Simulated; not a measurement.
# Sr3Sn13Ir4: from the listed structure to its properties, part 3 of 3

This session takes Sr3Sn13Ir4 and sets out to find the equilibrium cell and compute bands, density of states and charges.

DFT LDA, scalar-relativistic, plane waves, PAW.

## 4. Bands, states and charges

File input.yaml:

```yaml
crystal:
  lattice:
    - [9.7100206395, 0.0, 0.0]
    - [0.0, 9.7100206395, 0.0]
    - [0.0, 0.0, 9.7100206395]
  atoms:
    - { symbol: Sr, position: [0.0, 0.5, 0.25] }
    - { symbol: Sr, position: [0.5, 0.75, 0.0] }
    - { symbol: Sr, position: [0.25, 0.0, 0.5] }
    - { symbol: Sr, position: [0.0, 0.5, 0.75] }
    - { symbol: Sr, position: [0.5, 0.25, 0.0] }
    - { symbol: Sr, position: [0.75, 0.0, 0.5] }
    - { symbol: Sn, position: [0.0, 0.0, 0.0] }
    - { symbol: Sn, position: [0.5, 0.5, 0.5] }
    - { symbol: Sn, position: [0.1522144982, 0.6985118547, 0.0] }
    - { symbol: Sn, position: [0.3014881453, 0.0, 0.1522144982] }
    - { symbol: Sn, position: [0.0, 0.8477855018, 0.3014881453] }
    - { symbol: Sn, position: [0.8477855018, 0.3014881453, 0.0] }
    - { symbol: Sn, position: [0.6985118547, 0.0, 0.8477855018] }
    - { symbol: Sn, position: [0.0, 0.1522144982, 0.6985118547] }
    - { symbol: Sn, position: [0.1522144982, 0.3014881453, 0.0] }
    - { symbol: Sn, position: [0.3014881453, 0.0, 0.8477855018] }
    - { symbol: Sn, position: [0.8477855018, 0.6985118547, 0.0] }
    - { symbol: Sn, position: [0.6985118547, 0.0, 0.1522144982] }
    - { symbol: Sn, position: [0.0, 0.1522144982, 0.3014881453] }
    - { symbol: Sn, position: [0.0, 0.8477855018, 0.6985118547] }
    - { symbol: Sn, position: [0.6522144982, 0.5, 0.1985118547] }
    - { symbol: Sn, position: [0.8014881453, 0.6522144982, 0.5] }
    - { symbol: Sn, position: [0.5, 0.8014881453, 0.3477855018] }
    - { symbol: Sn, position: [0.3477855018, 0.5, 0.8014881453] }
    - { symbol: Sn, position: [0.1985118547, 0.3477855018, 0.5] }
    - { symbol: Sn, position: [0.5, 0.1985118547, 0.6522144982] }
    - { symbol: Sn, position: [0.6522144982, 0.5, 0.8014881453] }
    - { symbol: Sn, position: [0.8014881453, 0.3477855018, 0.5] }
    - { symbol: Sn, position: [0.3477855018, 0.5, 0.1985118547] }
    - { symbol: Sn, position: [0.1985118547, 0.6522144982, 0.5] }
    - { symbol: Sn, position: [0.5, 0.8014881453, 0.6522144982] }
    - { symbol: Sn, position: [0.5, 0.1985118547, 0.3477855018] }
    - { symbol: Ir, position: [0.25, 0.75, 0.25] }
    - { symbol: Ir, position: [0.75, 0.25, 0.75] }
    - { symbol: Ir, position: [0.25, 0.25, 0.75] }
    - { symbol: Ir, position: [0.75, 0.75, 0.25] }
    - { symbol: Ir, position: [0.75, 0.25, 0.25] }
    - { symbol: Ir, position: [0.25, 0.75, 0.75] }
    - { symbol: Ir, position: [0.75, 0.75, 0.75] }
    - { symbol: Ir, position: [0.25, 0.25, 0.25] }
basis:
  ecutwfc: 420
kpoints:
  mp_grid: { grid: [4, 4, 4] }
  band_path:
    path:
      - [[0.0, 0.0, 0.0], [0.0, 0.5, 0.0], [0.5, 0.5, 0.0], [0.0, 0.0, 0.0], [0.5, 0.5, 0.5], [0.0, 0.5, 0.0]]
      - [[0.5, 0.5, 0.5], [0.5, 0.5, 0.0]]
    npoints: 10
hamiltonian:
  xc: lda
scf:
  occupations: { method: gaussian, width: 0.1 }
  n_extra_bands: 100
output:
  forces: true
  stress: true
  eigenvalues: true
  populations: true
  dos: { projected: true, de: 0.02, nscf_kmesh: { grid: [6, 6, 6] } }
  bader: false
  write_density: true
  write_potential: true
  elf: true
  volumetric_format: npy
```

On the command line:

```sh
$ dft run input.yaml --threads 8 --pin off --max-ram 22528MiB --backend cpu --events-out ev --progress --plain --runs-dir out
```

Output:

```text
Warning: RAYON_NUM_THREADS=8 ignored (pool sized by the plan → 8); use --threads N
scf.n_extra_bands = 100 over 280 filled bands (N_el = 560.0): the run solves 380 bands
[... 8 set-up lines as earlier in the session ...]
Crystal: 40 atoms, lattice volume = 915.504 Å³
Basis set: ecut = 420 eV, 17845 PW (Γ)
Bands: 380, of which v1, the nominal top of the filled ones, is band 280 counted from 1 (279 counted from 0)
[... 1 set-up line as earlier in the session ...]
Space group: Pm-3n (ITA 223), of the structure as read, at distance tolerance 9.7e-5 Å
k-points: 10 of 64
[... 13 set-up lines as earlier in the session ...]
SCF iter   1: F=—  HF=-266861.107824 eV  |F-HF|=—  |Δ(HF+E_count)|=         —  Δρ=7.75e-3  dr2=4.16e-1  ethr=1.77e-3  ⟨swp⟩=6.8  Hψ=17085  notcnv=0  defer=473
preconditioner: auto → Kerker (q_TF=auto, 2.514 Å⁻¹)  [metal: Δε(μ)=0.001 eV  Ē_g=18.767 eV  σ=0.100 eV  W_gap=0.01  n_scr=250 (ndim 8)  ℏωp=27.0 eV  f_vac=0.000  D(μ)=19.26/eV (n_scr^D=122)]
SCF iter   2: F=—  HF=-266861.037020 eV  |F-HF|=—  |Δ(HF+E_count)|=   7.08e-2  Δρ=3.94e-3  dr2=1.52e-1  ethr=7.43e-5  ⟨swp⟩=2.4  Hψ=6792  notcnv=0  defer=566
SCF iter   3: F=—  HF=-266861.001826 eV  |F-HF|=—  |Δ(HF+E_count)|=   3.52e-2  Δρ=8.95e-4  dr2=2.19e-2  ethr=2.72e-5  ⟨swp⟩=2.4  Hψ=4194  notcnv=0  defer=566
SCF iter   4: F=—  HF=-266860.996519 eV  |F-HF|=—  |Δ(HF+E_count)|=   5.31e-3  Δρ=2.64e-4  dr2=1.35e-3  ethr=3.91e-6  ⟨swp⟩=2.0  Hψ=3832  notcnv=0  defer=566
SCF iter   5: F=—  HF=-266860.996084 eV  |F-HF|=—  |Δ(HF+E_count)|=   4.36e-4  Δρ=5.50e-5  dr2=7.23e-5  ethr=2.41e-7  ⟨swp⟩=2.0  Hψ=3835  notcnv=0  defer=566
SCF iter   6: F=—  HF=-266860.996802 eV  |F-HF|=—  |Δ(HF+E_count)|=   7.18e-4  Δρ=2.06e-5  dr2=8.29e-6  ethr=1.29e-8  ⟨swp⟩=2.0  Hψ=4391  notcnv=0  defer=587
SCF iter   7: F=—  HF=-266860.996799 eV  |F-HF|=—  |Δ(HF+E_count)|=   2.69e-6  Δρ=6.47e-6  dr2=7.50e-7  ethr=1.48e-9  ⟨swp⟩=2.0  Hψ=5331  notcnv=0  defer=587
SCF iter   8: F=-266860.996799 eV  HF=-266860.996799 eV  |F-HF|=2.46e-8  |Δ(HF+E_count)|=   2.72e-7  Δρ=1.84e-6  dr2=4.32e-8  ethr=1.79e-11  ⟨swp⟩=17.5  Hψ=33740  notcnv=0
SCF 1 converged in 8 iterations: F = -266860.996799 eV  dr2 = 4.32e-8
NSCF: frozen V_eff on 62 k-points
WARN: pass on a band path, mesh or list of k-points: the 62 k-points are solved 16 at a time at the most, because the 19.20 GiB of host memory that the pass is priced against does not hold them all with the solver's workspace as planned. The pass can take longer, above all where fewer k-points are solved at a time than the run has threads. As a rule a larger memory budget leaves room for more at once. The budget is what a run with no `--max-ram-frac` typed is planned for, 0.8 of the host's memory or its container's limit. More memory there lifts it, and so does a share over 0.88 that is typed (of such a share the budget is ten elevenths): it raises the run's memory maximum, which was set by `hard-limit-fraction`, `--max-ram-frac`'s share of the host's memory or its container's limit, at most the whole, as far as the next of its terms, where there is one: `probe`, the memory found free on the host or within its container's limit (plus what this process already holds); `override`, `--max-ram` where it is given. Any share over 0.8 that is typed lifts the line past which a step that moves the results is taken, a check withheld or the run refused, where the run's maximum is over that line (a solve whose refusal would end the run behind finished work has the maximum for that line already, as a rule); one under the present maximum lowers that maximum, and the budget with it
NSCF: frozen V_eff on 20 k-points
SCF converged after 8 iterations
Free energy (F): -266860.996799 eV
Harris-Foulkes:  -266860.996799 eV  (|F-HF|=2.46e-8)
Internal energy: -266860.896924 eV  (E = F + TS)
E sigma→0 (E₀):  -266860.946861 eV
Entropy (-TS):   -0.099875 eV (-2.497 meV/atom)
Fermi energy:    13.255244 eV
--- Per-component energies (eV) ---
  E_band       = -3702.907915
  E_kinetic    = 11422.725014
  E_local      = -39933.855435  (includes V_loc(G=0)·N_el)
  E_nonlocal   = 1157.536368
  E_hartree    = 20538.084141
  E_xc         = -13041.263055
  E_vxc        = -5970.098433  (∫ρ·V_xc dr)
  E_paw        = -191110.687981  (= ΣΔE_a)
  E_vpaw       = -11455.361372  (= ΣTr[D̂ρ^β])
  E_aug_tail   = 0.000423  (compensation charges beyond the density's cutoff)
  E_ewald      = -55909.541383
  E_core_change = 16.104984  (= ΣΔE_core)
  E_smearing   = -0.099875  (= −TS)
  E_closure    = 0.000000  (closes the sum)
  Σ components = -266860.996799   (vs F -266860.996799, Δ=0.00e0)
--- Forces (eV/Å), atoms counted from 1 ---
  atom   1  Sr     0.00000000     0.00000000    -0.00000000
  atom   2  Sr     0.00000000    -0.00000000     0.00000000
  atom   3  Sr    -0.00000000    -0.00000000     0.00000000
  atom   4  Sr     0.00000000     0.00000000     0.00000000
  atom   5  Sr    -0.00000000     0.00000000     0.00000000
  atom   6  Sr    -0.00000000     0.00000000     0.00000000
  atom   7  Sn     0.00000000     0.00000000     0.00000000
  atom   8  Sn     0.00000000    -0.00000000     0.00000000
  atom   9  Sn     0.00136369     0.00101759    -0.00000000
  atom  10  Sn    -0.00101759     0.00000000     0.00136369
  atom  11  Sn    -0.00000000    -0.00136369    -0.00101759
  atom  12  Sn    -0.00136369    -0.00101759    -0.00000000
  atom  13  Sn     0.00101759     0.00000000    -0.00136369
  atom  14  Sn     0.00000000     0.00136369     0.00101759
  atom  15  Sn     0.00136369    -0.00101759     0.00000000
  atom  16  Sn    -0.00101759     0.00000000    -0.00136369
  atom  17  Sn    -0.00136369     0.00101759     0.00000000
  atom  18  Sn     0.00101759     0.00000000     0.00136369
  atom  19  Sn    -0.00000000     0.00136369    -0.00101759
  atom  20  Sn    -0.00000000    -0.00136369     0.00101759
  atom  21  Sn     0.00136369     0.00000000     0.00101759
  atom  22  Sn    -0.00101759     0.00136369    -0.00000000
  atom  23  Sn     0.00000000    -0.00101759    -0.00136369
  atom  24  Sn    -0.00136369    -0.00000000    -0.00101759
  atom  25  Sn     0.00101759    -0.00136369    -0.00000000
  atom  26  Sn    -0.00000000     0.00101759     0.00136369
  atom  27  Sn     0.00136369     0.00000000    -0.00101759
  atom  28  Sn    -0.00101759    -0.00136369     0.00000000
  atom  29  Sn    -0.00136369    -0.00000000     0.00101759
  atom  30  Sn     0.00101759     0.00136369    -0.00000000
  atom  31  Sn    -0.00000000    -0.00101759     0.00136369
  atom  32  Sn    -0.00000000     0.00101759    -0.00136369
  atom  33  Ir     0.00000000    -0.00000000    -0.00000000
  atom  34  Ir     0.00000000     0.00000000    -0.00000000
  atom  35  Ir    -0.00000000    -0.00000000     0.00000000
  atom  36  Ir    -0.00000000     0.00000000    -0.00000000
  atom  37  Ir    -0.00000000    -0.00000000     0.00000000
  atom  38  Ir    -0.00000000    -0.00000000    -0.00000000
  atom  39  Ir    -0.00000000    -0.00000000    -0.00000000
  atom  40  Ir    -0.00000000    -0.00000000    -0.00000000
  max |Σ_I F_I| component: 2.20e-17 eV/Å
--- Stress (GPa, compression-positive) ---
        0.004172      -0.000000       0.000000
        0.000000       0.004172       0.000000
        0.000000       0.000000       0.004172
  P = ⅓ Tr σ = 0.0042 GPa (0.042 kbar)
--- Band table (eV; the first three rows and the last of 10) ---
  k-point 0: bands = ["-78.5699", "-78.5699", "-78.5699", "-78.5699", "-78.5699", "-78.5699", "-78.5699", "-78.5698", "-35.5091", "-35.5087", "-35.5087", "-35.5087", "-35.5083", "-35.5083", "-35.5083", "-35.5079", "-35.3837", "-35.3837", "-35.3834", "-35.3834", "-35.3834", "-35.3833", "-35.3833", "-35.3833", "-35.3831", "-35.3831", "-35.3831", "-35.3829", "-35.3829", "-35.3829", "-35.3827", "-35.3827", "-21.6782", "-21.6778", "-21.6778", "-21.6769", "-21.6769", "-21.6769", "-8.1598", "-8.1598", "-8.1360", "-8.1309", "-8.1309", "-8.1279", "-8.1203", "-8.1203", "-8.1178", "-8.1178", "-8.1178", "-8.1069", "-8.1069", "-8.1069", "-8.0926", "-8.0920", "-8.0920", "-8.0920", "-8.0878", "-8.0878", "-8.0821", "-8.0821", "-8.0821", "-8.0767", "-8.0767", "-8.0767", "-8.0646", "-8.0646", "-8.0646", "-8.0443", "-8.0443", "-8.0443", "-8.0420", "-8.0388", "-8.0388", "-8.0388", "-8.0313", "-7.9992", "-7.9992", "-7.9992", "-7.9983", "-7.9983", "-7.9983", "-7.9976", "-7.9976", "-7.9958", "-7.9958", "-7.9958", "-7.9848", "-7.9848", "-7.9830", "-7.9830", "-7.9830", "-7.9780", "-7.9780", "-7.9780", "-7.9761", "-7.9761", "-7.9761", "-7.9749", "-7.9749", "-7.9616", "-7.9616", "-7.9616", "-7.9582", "-7.9582", "-7.9582", "-7.9549", "-7.9546", "-7.9530", "-7.9530", "-7.9530", "-7.9526", "-7.9526", "-7.9526", "-7.9482", "-7.9482", "-7.9482", "-7.9475", "-7.9475", "-7.9475", "-7.9409", "-7.9409", "-7.9345", "-7.9345", "-7.9345", "-7.9276", "-7.9276", "-7.9276", "-7.9224", "-7.9224", "-7.9210", "-7.9210", "-7.9195", "-7.9195", "-7.9195", "-7.9153", "-7.9153", "-7.9153", "-7.9135", "-7.9109", "-7.9109", "-7.9109", "-7.9002", "-7.8912", "-7.8912", "-7.8903", "-7.8903", "-7.8903", "-7.8893", "-7.8893", "-7.8893", "-7.8739", "-7.8739", "-7.8739", "-7.8545", "-7.8545", "-7.8545", "-7.8462", "-7.8462", "-7.8419", "-7.8419", "-7.8419", "-7.8349", "-7.8300", "-7.8300", "-7.8300", "-7.8285", "-7.8285", "-7.8285", "-3.9192", "-3.9192", "-3.9049", "-3.8481", "-3.8481", "-3.8481", "-3.8440", "-3.8440", "-3.8440", "-3.8227", "-3.8227", "-3.8227", "-3.8155", "-3.8155", "-3.8155", "-3.8079", "-3.8079", "-3.8079", "2.1088", "3.3075", "3.7017", "3.7017", "3.7017", "4.3189", "4.3189", "4.7818", "4.7818", "4.7818", "5.3651", "5.3651", "5.3651", "5.3825", "5.3825", "5.3825", "5.5281", "5.5281", "5.6561", "6.6579", "6.6579", "6.6579", "7.1255", "7.1255", "7.1255", "7.4297", "7.7503", "8.5830", "8.5830", "8.5830", "8.6162", "8.6162", "9.3497", "9.3497", "9.3497", "9.3850", "9.3850", "9.3850", "9.5078", "9.5078", "9.5078", "9.6709", "9.6709", "9.6709", "9.7611", "9.7611", "9.7611", "9.7958", "9.8673", "9.8673", "10.2235", "10.2235", "10.2235", "10.4727", "10.4727", "10.4727", "10.4790", "10.4833", "10.4833", "10.4833", "10.4961", "10.4961", "10.4961", "10.5471", "10.5471", "10.7924", "10.8170", "10.8170", "11.4717", "11.4927", "11.4927", "11.4982", "11.4982", "11.4982", "11.6190", "11.6190", "11.6190", "11.8366", "11.8366", "12.0477", "12.0477", "12.0477", "12.2108", "12.2108", "12.2108", "12.5799", "12.5799", "12.5799", "12.6346", "12.6346", "12.6346", "12.7019", "12.7019", "12.8026", "12.8584", "12.9213", "12.9213", "12.9213", "13.6295", "13.6295", "14.5428", "14.5428", "14.5428", "15.0356", "15.0356", "15.0356", "15.2636", "15.2636", "15.2636", "15.3137", "15.3137", "15.3137", "15.6036", "15.6036", "15.6516", "15.7441", "15.7441", "15.7441", "16.0768", "16.0768", "16.0768", "16.2362", "16.2362", "16.2362", "16.4539", "16.4539", "16.4539", "16.6710", "16.6710", "16.6710", "16.7835", "17.3619", "17.3619", "17.3619", "17.4570", "17.4570", "17.5749", "17.5749", "17.5749", "17.7685", "18.0516", "18.0516", "18.0516", "18.1980", "18.1980", "18.1980", "18.4500", "18.4500", "18.4500", "18.4743", "18.4743", "18.5978", "18.5978", "18.5978", "18.6348", "18.6348", "18.6348", "18.6361", "18.6361", "18.6361", "18.6630", "18.9926", "18.9926", "19.0957", "19.2099", "19.2099", "19.2455", "19.2455", "19.2455", "19.4879", "19.4879", "19.4879", "19.4964", "19.4964", "19.4964", "19.7205", "19.7205", "19.7205", "20.5617", "20.8595", "20.8595", "20.8595", "20.8651", "20.8651", "20.8651", "20.8865", "20.8865", "20.8865", "21.1672", "21.2345", "21.2345", "21.6496", "21.6496", "21.7857"]
[... 3 lines left out ...]
--- Löwdin populations: 40 sites ---
  site symbol       q [e]
     0     Sr      8.3246
     1     Sr      8.3246
     2     Sr      8.3246
     3     Sr      8.3246
     4     Sr      8.3246
     5     Sr      8.3246
     6     Sn     13.9572
     7     Sn     13.9572
     8     Sn     14.2801
     9     Sn     14.2801
    10     Sn     14.2801
    11     Sn     14.2801
    12     Sn     14.2801
    13     Sn     14.2801
    14     Sn     14.2801
    15     Sn     14.2801
    16     Sn     14.2801
    17     Sn     14.2801
    18     Sn     14.2801
    19     Sn     14.2801
    20     Sn     14.2801
    21     Sn     14.2801
    22     Sn     14.2801
    23     Sn     14.2801
    24     Sn     14.2801
    25     Sn     14.2801
    26     Sn     14.2801
    27     Sn     14.2801
    28     Sn     14.2801
    29     Sn     14.2801
    30     Sn     14.2801
    31     Sn     14.2801
    32     Ir     16.9256
    33     Ir     16.9256
    34     Ir     16.9256
    35     Ir     16.9256
    36     Ir     16.9256
    37     Ir     16.9256
    38     Ir     16.9256
    39     Ir     16.9256
  spilling = 0.007162 (of n_electrons = 560.000000)
```

Run time: 6.1 min. Hardware: 8 threads of Arm Neoverse V2, shared host; peak memory 14 GiB.

Site by site:

| atom | Löwdin electrons |
| --- | --- |
| Sr1 | 8.32 |
| Sr2 | 8.32 |
| Sr3 | 8.32 |
| Sr4 | 8.32 |
| Sr5 | 8.32 |
| Sr6 | 8.32 |
| Sn7 | 13.96 |
| Sn8 | 13.96 |
| Sn9 | 14.28 |
| Sn10 | 14.28 |
| Sn11 | 14.28 |
| Sn12 | 14.28 |
| Sn13 | 14.28 |
| Sn14 | 14.28 |
| Sn15 | 14.28 |
| Sn16 | 14.28 |
| Sn17 | 14.28 |
| Sn18 | 14.28 |
| Sn19 | 14.28 |
| Sn20 | 14.28 |
| Sn21 | 14.28 |
| Sn22 | 14.28 |
| Sn23 | 14.28 |
| Sn24 | 14.28 |
| Sn25 | 14.28 |
| Sn26 | 14.28 |
| Sn27 | 14.28 |
| Sn28 | 14.28 |
| Sn29 | 14.28 |
| Sn30 | 14.28 |
| Sn31 | 14.28 |
| Sn32 | 14.28 |
| Ir33 | 16.93 |
| Ir34 | 16.93 |
| Ir35 | 16.93 |
| Ir36 | 16.93 |
| Ir37 | 16.93 |
| Ir38 | 16.93 |
| Ir39 | 16.93 |
| Ir40 | 16.93 |

The Löwdin counts miss 4.01 of the 560 electrons, which the atomic orbitals do not span, so they are no charges.

From bands.tsv, the levels nearest the Fermi level at the path's corners, in eV from the Fermi level:

```
point  band 277  band 278  band 279  band 280  band 281  band 282  band 283  band 284
    Γ     -0.62     -0.55     -0.55     -0.45     -0.40     -0.33     -0.33     -0.33
    X     -0.58     -0.58     -0.16     -0.16      0.13      0.13      0.39      0.39
    M     -0.37     -0.37     -0.02      0.08      0.10      0.15      0.15      0.62
    Γ     -0.62     -0.55     -0.55     -0.45     -0.40     -0.33     -0.33     -0.33
    R     -0.13     -0.13      0.30      0.30      0.30      0.30      0.30      0.30
    X     -0.58     -0.58     -0.16     -0.16      0.13      0.13      0.39      0.39
    R     -0.13     -0.13      0.30      0.30      0.30      0.30      0.30      0.30
    M     -0.37     -0.37     -0.02      0.08      0.10      0.15      0.15      0.62
```

Counts of states by energy window (eV from the Fermi level), total and by projection:

```
from  to  total  Sn 5s  Sn 5p  Ir 5d
  -8  -7  13.36   8.26   2.87   1.22
  -7  -6  14.40   9.78   2.06   1.96
  -6  -5   0.31   0.11   0.12   0.02
  -5  -4  20.02   1.35  10.76   5.87
  -4  -3  35.46   1.46  12.85  19.69
  -3  -2  30.65   1.14   8.67  19.41
  -2  -1  31.12   2.01  13.43  13.65
  -1   0  18.46   1.60  11.70   3.62
   0   1  12.77   1.46   7.97   1.88
   1   2  18.97   2.91   9.86   3.45
   2   3  27.62   2.73  15.02   2.94
   3   4  24.89   1.08  12.42   1.40
   4   5  22.58   0.90   8.84   0.84
   5   6  30.86   0.83   8.42   0.69
```

A further 396 or so states lie below the table's range.

Density in a lattice plane of the grid's cell (edges 9.71 and 9.71 Å, at 0.000 of the third edge), which holds Sr and Sn.

Values in e/Å³, 12 rows by 12 columns:
```
 1.23  0.33  0.17  1.09  1.75  0.22  0.08  0.22  1.75  1.09  0.17  0.33
 0.16  0.10  0.18  4.93  9.44  0.34  0.09  0.34  9.44  4.93  0.18  0.10
 0.21  0.12  0.11  0.41  0.53  0.14  0.08  0.14  0.53  0.41  0.11  0.12
 0.26  0.14  0.07  0.10  0.09  0.08  0.09  0.08  0.09  0.10  0.07  0.14
 0.12  0.09  0.31  1.31  0.31  0.07  0.08  0.07  0.31  1.31  0.31  0.09
 0.06  0.07  1.29  1.41  1.32  0.07  0.06  0.07  1.32  1.41  1.29  0.07
 0.12  0.09  0.31  1.31  0.31  0.07  0.08  0.07  0.31  1.31  0.31  0.09
 0.26  0.14  0.07  0.10  0.09  0.08  0.09  0.08  0.09  0.10  0.07  0.14
 0.21  0.12  0.11  0.41  0.53  0.14  0.08  0.14  0.53  0.41  0.11  0.12
 0.16  0.10  0.18  4.93  9.44  0.34  0.09  0.34  9.44  4.93  0.18  0.10
 1.23  0.33  0.17  1.09  1.75  0.22  0.08  0.22  1.75  1.09  0.17  0.33
16.53  1.23  0.16  0.21  0.26  0.12  0.06  0.12  0.26  0.21  0.16  1.23
```
Columns run along the first of these edges and rows up along the second, over one cell in 12 and 12 even steps from the bottom left corner. Atoms in the plane (fractional): Sr at (0.25, 0.50), Sr at (0.75, 0.50), Sn at (0.00, 0.00), Sn at (0.30, 0.15), Sn at (0.70, 0.85), Sn at (0.30, 0.85), Sn at (0.70, 0.15).

ELF in the same plane.

Values, 12 rows by 12 columns:
```
0.31 0.35 0.30 0.29 0.25 0.42 0.30 0.42 0.25 0.29 0.30 0.35
0.39 0.22 0.25 0.09 0.02 0.32 0.28 0.32 0.02 0.09 0.25 0.22
0.46 0.24 0.18 0.33 0.32 0.27 0.19 0.27 0.32 0.33 0.18 0.24
0.57 0.38 0.06 0.09 0.13 0.18 0.27 0.18 0.13 0.09 0.06 0.38
0.49 0.19 0.38 0.83 0.40 0.11 0.28 0.11 0.40 0.83 0.38 0.19
0.20 0.06 0.85 0.02 0.83 0.06 0.19 0.06 0.83 0.02 0.85 0.06
0.49 0.19 0.38 0.83 0.40 0.11 0.28 0.11 0.40 0.83 0.38 0.19
0.57 0.38 0.06 0.09 0.13 0.18 0.27 0.18 0.13 0.09 0.06 0.38
0.46 0.24 0.18 0.33 0.32 0.27 0.19 0.27 0.32 0.33 0.18 0.24
0.39 0.22 0.25 0.09 0.02 0.32 0.28 0.32 0.02 0.09 0.25 0.22
0.31 0.35 0.30 0.29 0.25 0.42 0.30 0.42 0.25 0.29 0.30 0.35
0.00 0.31 0.39 0.46 0.57 0.49 0.20 0.49 0.57 0.46 0.39 0.31
```
Columns run along the first of these edges and rows up along the second, over one cell in 12 and 12 even steps from the bottom left corner. Atoms in the plane (fractional): Sr at (0.25, 0.50), Sr at (0.75, 0.50), Sn at (0.00, 0.00), Sn at (0.30, 0.15), Sn at (0.70, 0.85), Sn at (0.30, 0.85), Sn at (0.70, 0.15).

Both are smooth fields of the valence electrons: close to the nuclei they are not physical.

The highest ELF values outside the cores: 0.58 between the atoms, 1.6 Å from Sn; 0.58 on the Sn–Sn line, 1.5 Å from Sn.

## 5. Outcome

The summary covers parts 1 to 3. Changes of volume or cell count from the first structure of part 1.

| quantity | value |
| --- | --- |
| relaxed cell | a = 9.710 Å, b = 9.710 Å, c = 9.710 Å, α = 90.00°, β = 90.00°, γ = 90.00° |
| space group (0.01 Å) | Pm-3n (No. 223) |
| volume | 22.89 Å³/atom |
| formation energy (elements from runs with the same settings, not shown) | -0.50 eV/atom |
| gap | none (metal) |
| states at the Fermi level | 18.52 per eV per cell |

The cell shrank by 5.1 % in volume on relaxing. Measured lattice constant a of Sr3Sn13Ir4: 9.7968 Å (quoted in “Electronic and atomic structures of the Sr3Ir4Sn13 single crystal: A possible charge density wave material”, 2017, pmc:5247704). This calculation gives 9.710 Å (-0.9 %). That is the cell relaxed with LDA, without thermal expansion or zero-point motion. Bands cross the Fermi level: a metal at this level of theory. Of the projected weight within 0.25 eV of the Fermi level, the largest part is Sn 5p (70 %). These runs have no spin-orbit coupling; with Ir it would split and shift bands.
